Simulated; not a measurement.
# LaCrAsO (P4/nmm): from the first guess to the electronic structure

Task: find the zero-pressure cell of LaCrAsO (P4/nmm) and describe its electrons.

Computed with an electronic-structure code (DFT PBE, scalar-relativistic, plane waves, PAW, unless a step's input says otherwise).

Spin polarisation is switched off on purpose; where the compound carries moments, volume, stiffness and gap are then not the real material's.

## Step 1: Starting point

The structure is tetragonal, space group P4/nmm (No. 129). The conventional cell has a = 4.041 Å, b = 4.041 Å, c = 8.986 Å, α = 90.00°, β = 90.00°, γ = 90.00°. Around La (site symmetry 4mm) lie 4 O at 2.36 Å. Cr (site symmetry -4m2) has 4 As at 2.49 Å and 4 Cr at 2.86 Å as nearest neighbours. As (site symmetry 4mm) is surrounded by 4 Cr at 2.49 Å. O (site symmetry -4m2) has 4 La at 2.36 Å as nearest neighbours.

Coordinates:

```cif
data_structure
_symmetry_space_group_name_H-M 'P 1'
_symmetry_Int_Tables_number 1
_cell_length_a 4.0412
_cell_length_b 4.0412
_cell_length_c 8.9863
_cell_angle_alpha 90.000
_cell_angle_beta 90.000
_cell_angle_gamma 90.000
_cell_volume 146.76
loop_
_atom_site_label
_atom_site_type_symbol
_atom_site_fract_x
_atom_site_fract_y
_atom_site_fract_z
_atom_site_occupancy
La1 La 0.50000 0.00000 0.13650 1
La2 La 0.00000 0.50000 0.86350 1
Cr1 Cr 0.00000 0.00000 0.50000 1
Cr2 Cr 0.50000 0.50000 0.50000 1
As1 As 0.50000 0.00000 0.66250 1
As2 As 0.00000 0.50000 0.33750 1
O1 O 0.00000 0.00000 0.00000 1
O2 O 0.50000 0.50000 0.00000 1
```

## Step 2: Full relaxation

File input.yaml:

```yaml
crystal:
  lattice:
    - [4.0412, 0.0, 0.0]
    - [0.0, 4.0412, 0.0]
    - [0.0, 0.0, 8.9863]
  atoms:
    - { symbol: La, position: [0.5, 0.0, 0.1365] }
    - { symbol: La, position: [0.0, 0.5, 0.8635] }
    - { symbol: Cr, position: [0.0, 0.0, 0.5] }
    - { symbol: Cr, position: [0.5, 0.5, 0.5] }
    - { symbol: As, position: [0.5, 0.0, 0.6625] }
    - { symbol: As, position: [0.0, 0.5, 0.3375] }
    - { symbol: O, position: [0.0, 0.0, 0.0] }
    - { symbol: O, position: [0.5, 0.5, 0.0] }
basis:
  ecutwfc: 420
  ecutrho_ratio: 4
kpoints:
  mp_grid: { grid: [8, 8, 4] }
hamiltonian:
  xc: pbe
scf:
  occupations: { method: gaussian, width: 0.05 }
output:
  forces: true
  stress: true
  eigenvalues: true
relax:
  f_tol: 0.01
  max_steps: 60
  cell: { stress_tol: 0.04 }
```

Launch:

```console
$ dft run input.yaml --threads 2 --pin off --max-ram 5120MiB --backend cpu --events-out ev --progress --plain --runs-dir out
```

Log:

```text
Warning: RAYON_NUM_THREADS=2 ignored (pool sized by the plan → 2); use --threads N
Engine: dft, x86_64-unknown-linux-gnu
Pseudopotentials: kind: paw
Pseudopotential: La, paw, valence charge 11, recommended cutoff 420 eV (normal), La.paw
Pseudopotential: Cr, paw, valence charge 14, recommended cutoff 420 eV (normal), Cr.paw
Pseudopotential: As, paw, valence charge 15, recommended cutoff 420 eV (normal), As.paw
Pseudopotential: O, paw, valence charge 6, recommended cutoff 420 eV (normal), O.paw
Functional definition: PBE
  parameter kappa = 0.804
  parameter beta = 0.06672455060314922
  exchange = pbe_x(kappa = kappa, mu = beta*pi^2/3)
  correlation = pbe_c(beta = beta)
Crystal: 8 atoms, lattice volume = 146.758 Å³
Basis set: ecut = 420 eV, 2887 PW (Γ), exchange–correlation on 60×60×128 points (8 copies of the dense FFT grid, shifted against one another)
Bands: 56, of which v1, the nominal top of the filled ones, is band 46 counted from 1 (45 counted from 0)
Symmetry: 16 space group operations
Space group: P4/nmm (ITA 129), of the structure as read, at distance tolerance 5.3e-5 Å
k-points: 45 of 256
Non-local potential: La, projectors of the file, l = 0: 3, l = 1: 2, l = 2: 2, l = 3: 3
Non-local potential: Cr, projectors of the file, l = 0: 3, l = 1: 2, l = 2: 3, l = 3: 1
Non-local potential: As, projectors of the file, l = 0: 2, l = 1: 2, l = 2: 3, l = 3: 1
Non-local potential: O, projectors of the file, l = 0: 2, l = 1: 2, l = 2: 1
PAW form: soft (Blöchl's): semilocal exchange-correlation on the pseudo side does not see the compensation charge
PAW one-centre angular grid: La, 590 points (default); XC on 64 Gauss nodes
PAW one-centre angular grid: Cr, 590 points (default); XC on 64 Gauss nodes
PAW one-centre angular grid: As, 590 points (default); XC on 64 Gauss nodes
PAW one-centre angular grid: O, 110 points (default); XC on 64 Gauss nodes
Initial density: superposition of atomic densities (neutral atoms: chi_scale 0, normalization atom), corrected by the library's trained network
Initial wavefunctions: pseudopotential atomic-orbital guess
Functional: x = pbe(κ = 0.804, μ = 0.2195149727645171), c = pbe(β = 0.06672455060314922)
SCF iter   1: F=—  HF=-30111.324052 eV  |F-HF|=—  |Δ(HF+E_count)|=         —  Δρ=9.10e-3  dr2=8.88e-2  ethr=1.77e-3  ⟨swp⟩=6.8  Hψ=9580  notcnv=0  defer=3
preconditioner: auto → Kerker (q_TF=auto, 2.524 Å⁻¹)  [metal: Δε(μ)=0.017 eV  Ē_g=9.260 eV  σ=0.050 eV  W_gap=0.18  n_scr=38 (ndim 8)  ℏωp=22.1 eV  f_vac=0.000  D(μ)=7.13/eV (n_scr^D=56)]
SCF iter   2: F=—  HF=-30111.312569 eV  |F-HF|=—  |Δ(HF+E_count)|=   1.15e-2  Δρ=3.00e-3  dr2=1.71e-2  ethr=9.66e-5  ⟨swp⟩=2.6  Hψ=4934  notcnv=0  defer=44
SCF iter   3: F=—  HF=-30111.312176 eV  |F-HF|=—  |Δ(HF+E_count)|=   3.93e-4  Δρ=1.04e-3  dr2=2.61e-3  ethr=1.86e-5  ⟨swp⟩=2.0  Hψ=3190  notcnv=0  defer=44
SCF iter   4: F=—  HF=-30111.312074 eV  |F-HF|=—  |Δ(HF+E_count)|=   1.02e-4  Δρ=2.54e-4  dr2=4.27e-4  ethr=2.84e-6  ⟨swp⟩=2.1  Hψ=3147  notcnv=0  defer=44
SCF iter   5: F=—  HF=-30111.312041 eV  |F-HF|=—  |Δ(HF+E_count)|=   3.37e-5  Δρ=1.22e-4  dr2=1.04e-4  ethr=4.64e-7  ⟨swp⟩=2.0  Hψ=3039  notcnv=0  defer=44
SCF iter   6: F=—  HF=-30111.312028 eV  |F-HF|=—  |Δ(HF+E_count)|=   1.30e-5  Δρ=8.64e-5  dr2=3.30e-5  ethr=1.13e-7  ⟨swp⟩=2.0  Hψ=3143  notcnv=0  defer=44
SCF iter   7: F=—  HF=-30111.311915 eV  |F-HF|=—  |Δ(HF+E_count)|=   1.13e-4  Δρ=5.67e-5  dr2=1.55e-5  ethr=3.59e-8  ⟨swp⟩=2.0  Hψ=3572  notcnv=0  defer=44
SCF iter   8: F=—  HF=-30111.311912 eV  |F-HF|=—  |Δ(HF+E_count)|=   2.41e-6  Δρ=1.62e-5  dr2=6.62e-7  ethr=1.69e-8  ⟨swp⟩=2.0  Hψ=3242  notcnv=0  defer=44
SCF iter   9: F=—  HF=-30111.311912 eV  |F-HF|=—  |Δ(HF+E_count)|=   1.96e-8  Δρ=6.67e-6  dr2=1.20e-7  ethr=7.20e-10  ⟨swp⟩=2.0  Hψ=3919  notcnv=0  defer=46
SCF iter  10: F=-30111.311912 eV  HF=-30111.311912 eV  |F-HF|=1.19e-8  |Δ(HF+E_count)|=  3.42e-10  Δρ=4.24e-6  dr2=1.49e-8  ethr=1.09e-10  ⟨swp⟩=13.1  Hψ=11418  notcnv=0
SCF 1 converged in 10 iterations: F = -30111.311912 eV  dr2 = 1.49e-8
relax step   1: F+E_penalty+E_count = -30111.31191216 eV  Δ(F+E_penalty+E_count) = +0.000e0 eV  max|allowed force component| = 3.097e-1 eV/Å  Δτ_max = 0.0000 Å  P = -2.741 GPa  Ω = 146.758 Å³  (10 SCF iters, dr2 threshold 1.00e-7 eV, accepted)
[... from here on, the SCF cycles and remarks between the steps are left out ...]
relax step   2: F+E_penalty+E_count = -30111.35248774 eV  Δ(F+E_penalty+E_count) = -4.058e-2 eV  max|allowed force component| = 1.382e0 eV/Å  Δτ_max = 0.0956 Å  P = +1.346 GPa  Ω = 138.699 Å³  energy of the carried Pulay correction = +8.865e-3 eV  (9 SCF iters, dr2 threshold 8.00e-7 eV, accepted)
relax step   3: F+E_penalty+E_count = -30111.43852217 eV  Δ(F+E_penalty+E_count) = -8.603e-2 eV  max|allowed force component| = 3.574e-1 eV/Å  Δτ_max = 0.0934 Å  P = -0.887 GPa  Ω = 145.839 Å³  energy of the carried Pulay correction = +9.860e-4 eV  (9 SCF iters, dr2 threshold 8.00e-7 eV, accepted)
relax step   4: F+E_penalty+E_count = -30111.46926756 eV  Δ(F+E_penalty+E_count) = -3.075e-2 eV  max|allowed force component| = 2.607e-1 eV/Å  Δτ_max = 0.0502 Å  P = +1.037 GPa  Ω = 142.004 Å³  energy of the carried Pulay correction = +5.170e-3 eV  (9 SCF iters, dr2 threshold 8.00e-7 eV, accepted)
relax step   5: F+E_penalty+E_count = -30111.47169731 eV  Δ(F+E_penalty+E_count) = -2.430e-3 eV  max|allowed force component| = 1.602e-1 eV/Å  Δτ_max = 0.0070 Å  P = -0.615 GPa  Ω = 143.553 Å³  energy of the carried Pulay correction = +3.466e-3 eV  (8 SCF iters, dr2 threshold 8.00e-7 eV, accepted)
relax step   6: F+E_penalty+E_count = -30111.47491852 eV  Δ(F+E_penalty+E_count) = -3.221e-3 eV  max|allowed force component| = 9.295e-3 eV/Å  Δτ_max = 0.0106 Å  P = +0.013 GPa  Ω = 143.116 Å³  energy of the carried Pulay correction = +3.945e-3 eV  (7 SCF iters, dr2 threshold 8.00e-7 eV, accepted)
relax step   7: F+E_penalty+E_count = -30111.47552480 eV  Δ(F+E_penalty+E_count) = -6.063e-4 eV  max|allowed force component| = 7.873e-3 eV/Å  Δτ_max = 0.0000 Å  P = +0.021 GPa  Ω = 143.116 Å³  stress off target by 1.32e-1 GPa  SCF on the basis re-selected at this cell (its energy is not comparable with the rows above)  (10 SCF iters)
relax step   8: F+E_penalty+E_count = -30111.47560915 eV  Δ(F+E_penalty+E_count) = -8.435e-5 eV  max|allowed force component| = 2.188e-3 eV/Å  Δτ_max = 0.0007 Å  P = +0.003 GPa  Ω = 143.147 Å³  energy of the carried Pulay correction = -2.816e-5 eV  (7 SCF iters, dr2 threshold 4.39e-8 eV, accepted)
relax step   9: F+E_penalty+E_count = -30111.47561230 eV  Δ(F+E_penalty+E_count) = -3.155e-6 eV  max|allowed force component| = 2.295e-3 eV/Å  Δτ_max = 0.0000 Å  P = +0.004 GPa  Ω = 143.147 Å³  stress off target by 1.94e-2 GPa  SCF on the basis re-selected at this cell (its energy is not comparable with the rows above)  (7 SCF iters)
basis re-selected at this cell: Δ(F+E_penalty+E_count) = -3.155e-6 eV, ΔP = +0.000 GPa vs the last step (what re-selecting the basis moved, of the pressure what is left beyond the Pulay correction that the steps carried, after the strain that the cell walked since its last selection, with what the two solves' SCF thresholds leave and, on support functions, any second-order correction that the steps lacked; it is no measure of the basis error at this ecutwfc). This SCF's stress stands 1.94e-2 GPa from its target on what of the cell is left free (relax.cell.stress_tol is 4.00e-2 GPa) and its largest allowed force component is 2.30e-3 eV/Å (relax.f_tol is 1.00e-2 eV/Å): within both
SCF converged after 7 iterations
Free energy (F): -30111.475612 eV
Harris-Foulkes:  -30111.475612 eV  (|F-HF|=4.00e-11)
Internal energy: -30111.466398 eV  (E = F + TS)
E sigma→0 (E₀):  -30111.471005 eV
Entropy (-TS):   -0.009214 eV (-1.152 meV/atom)
Fermi energy:    12.611672 eV
--- Per-component energies (eV) ---
  E_band       = -864.463640
  E_kinetic    = 1632.740671
  E_local      = -9599.112550  (includes V_loc(G=0)·N_el)
  E_nonlocal   = -892.063595
  E_hartree    = 4607.262379
  E_xc         = -866.716811
  E_vxc        = -1001.917986  (∫ρ·V_xc dr)
  E_paw        = -17213.236505  (= ΣΔE_a)
  E_vpaw       = -218.640095  (= ΣTr[D̂ρ^β])
  E_aug_tail   = 0.005623  (compensation charges beyond the density's cutoff)
  E_ewald      = -7780.345610
  E_smearing   = -0.009214  (= −TS)
  E_closure    = 0.000000  (closes the sum)
  Σ components = -30111.475612   (vs F -30111.475612, Δ=0.00e0)
--- Forces (eV/Å), atoms counted from 1 ---
  atom   1  La     0.00000000    -0.00000000    -0.00229536
  atom   2  La    -0.00000000     0.00000000     0.00229536
  atom   3  Cr     0.00000000     0.00000000     0.00000000
  atom   4  Cr    -0.00000000    -0.00000000    -0.00000000
  atom   5  As     0.00000000     0.00000000     0.00059951
  atom   6  As     0.00000000    -0.00000000    -0.00059951
  atom   7  O      0.00000000     0.00000000     0.00000000
  atom   8  O     -0.00000000    -0.00000000    -0.00000000
  max |Σ_I F_I| component: 2.78e-17 eV/Å
--- Stress (GPa, compression-positive) ---
       -0.003893      -0.000000       0.000000
       -0.000000      -0.003893      -0.000000
        0.000000      -0.000000       0.019404
  P = ⅓ Tr σ = 0.0039 GPa (0.039 kbar)
--- Band table (eV; the first three rows and the last of 45) ---
  k-point 0: bands = ["-59.0148", "-58.9669", "-30.5332", "-30.5332", "-30.3343", "-30.3343", "-30.2304", "-30.1805", "-22.5589", "-22.5554", "-22.5484", "-22.5480", "-22.5403", "-22.5403", "-22.5388", "-22.5388", "-22.5208", "-22.5206", "-19.3642", "-19.1385", "-6.8774", "-5.2759", "-3.1683", "-3.1683", "-2.8678", "-2.7181", "-2.7181", "-1.3601", "1.0945", "1.8284", "7.5274", "7.8721", "8.1115", "8.1445", "8.1445", "9.1277", "9.4098", "9.4098", "10.0766", "10.0766", "10.6039", "10.8705", "10.8705", "12.2232", "12.3683", "12.9110", "13.4844", "13.4844", "13.5774", "14.3673", "14.7057", "14.7521", "15.1485", "15.1485", "15.5255", "15.5752"]
[... 3 lines left out ...]
--- Relaxed structure (7 steps of the walk, 7 accepted, 2 SCFs on fresh bases) ---
  F+E_penalty+E_count = -30111.47561230 eV   max|allowed force component| = 2.295e-3 eV/Å   (the final SCF, on the basis selected at the relaxed cell)
  cell:  # Å, volume = 143.1475 Å³
    - [3.9045164630483136, 1.032876356348923e-33, 1.7706441956657984e-33]
    - [1.032876356348923e-33, 3.9045164630483136, -1.4755376519270327e-33]
    - [2.6248829086538396e-33, -3.28111056159356e-33, 9.389645456987607]
  atoms:
    - { symbol: La, position: [0.5, 2.096924615288488e-33, 0.13866749088559782] }
    - { symbol: La, position: [-4.822298573561434e-33, 0.5, 0.8613325091144022] }
    - { symbol: Cr, position: [4.8997919435628046e-33, -1.9539524824279098e-33, 0.49999999999999994] }
    - { symbol: Cr, position: [0.5, 0.5, 0.49999999999999994] }
    - { symbol: As, position: [0.5, -1.8109803495673312e-33, 0.6615272307627037] }
    - { symbol: As, position: [3.660614357679707e-33, 0.5, 0.33847276923729613] }
    - { symbol: O, position: [-3.4879065175911476e-33, 1.7156655943269448e-33, 3.2147768453989446e-34] }
    - { symbol: O, position: [0.5, 0.5, -1.9288661072393663e-34] }
```

Wall time 4 min (2 threads of Intel Xeon Platinum 8259CL at 2.50GHz (Skylake/Cascade Lake), shared host); peak memory 0.74 GiB.

The steps of the relaxation:

```tsv
step	energy from step 1 (meV/atom)	largest force component (eV/Å)	pressure (GPa)	volume (Å³/atom)
1	0.0	0.310	-2.74	18.345
2	-5.1	1.382	1.35	17.337
3	-15.8	0.357	-0.89	18.230
4	-19.7	0.261	1.04	17.751
5	-20.0	0.160	-0.62	17.944
6	-20.4	0.009	0.01	17.889
7	-20.5	0.008	0.02	17.889
8	-20.5	0.002	0.00	17.893
9	-20.5	0.002	0.00	17.893
```

Step 1 is the start. Step 7 repeats a cell on a basis chosen anew, so the energy can jump there without a move. Step 9 repeats the geometry before it on a plane-wave basis chosen anew for the final cell, which leaves the energy as it was.

This gives: volume 17.893 Å³/atom, pressure 0.00 GPa, metallic.

## Step 3: The cell, before and after

How the cell compares, before and after:

| cell as typed | before | after | change |
| --- | --- | --- | --- |
| a (Å) | 4.041 | 3.905 | -3.4 % |
| b (Å) | 4.041 | 3.905 | -3.4 % |
| c (Å) | 8.986 | 9.390 | +4.5 % |
| volume (Å³/atom) | 18.345 | 17.893 | -2.5 % |
| shortest distance (Å) | 2.364 | 2.347 | -0.7 % |
| space group | P4/nmm | P4/nmm | same |

(Continued in part 2 of 2.)
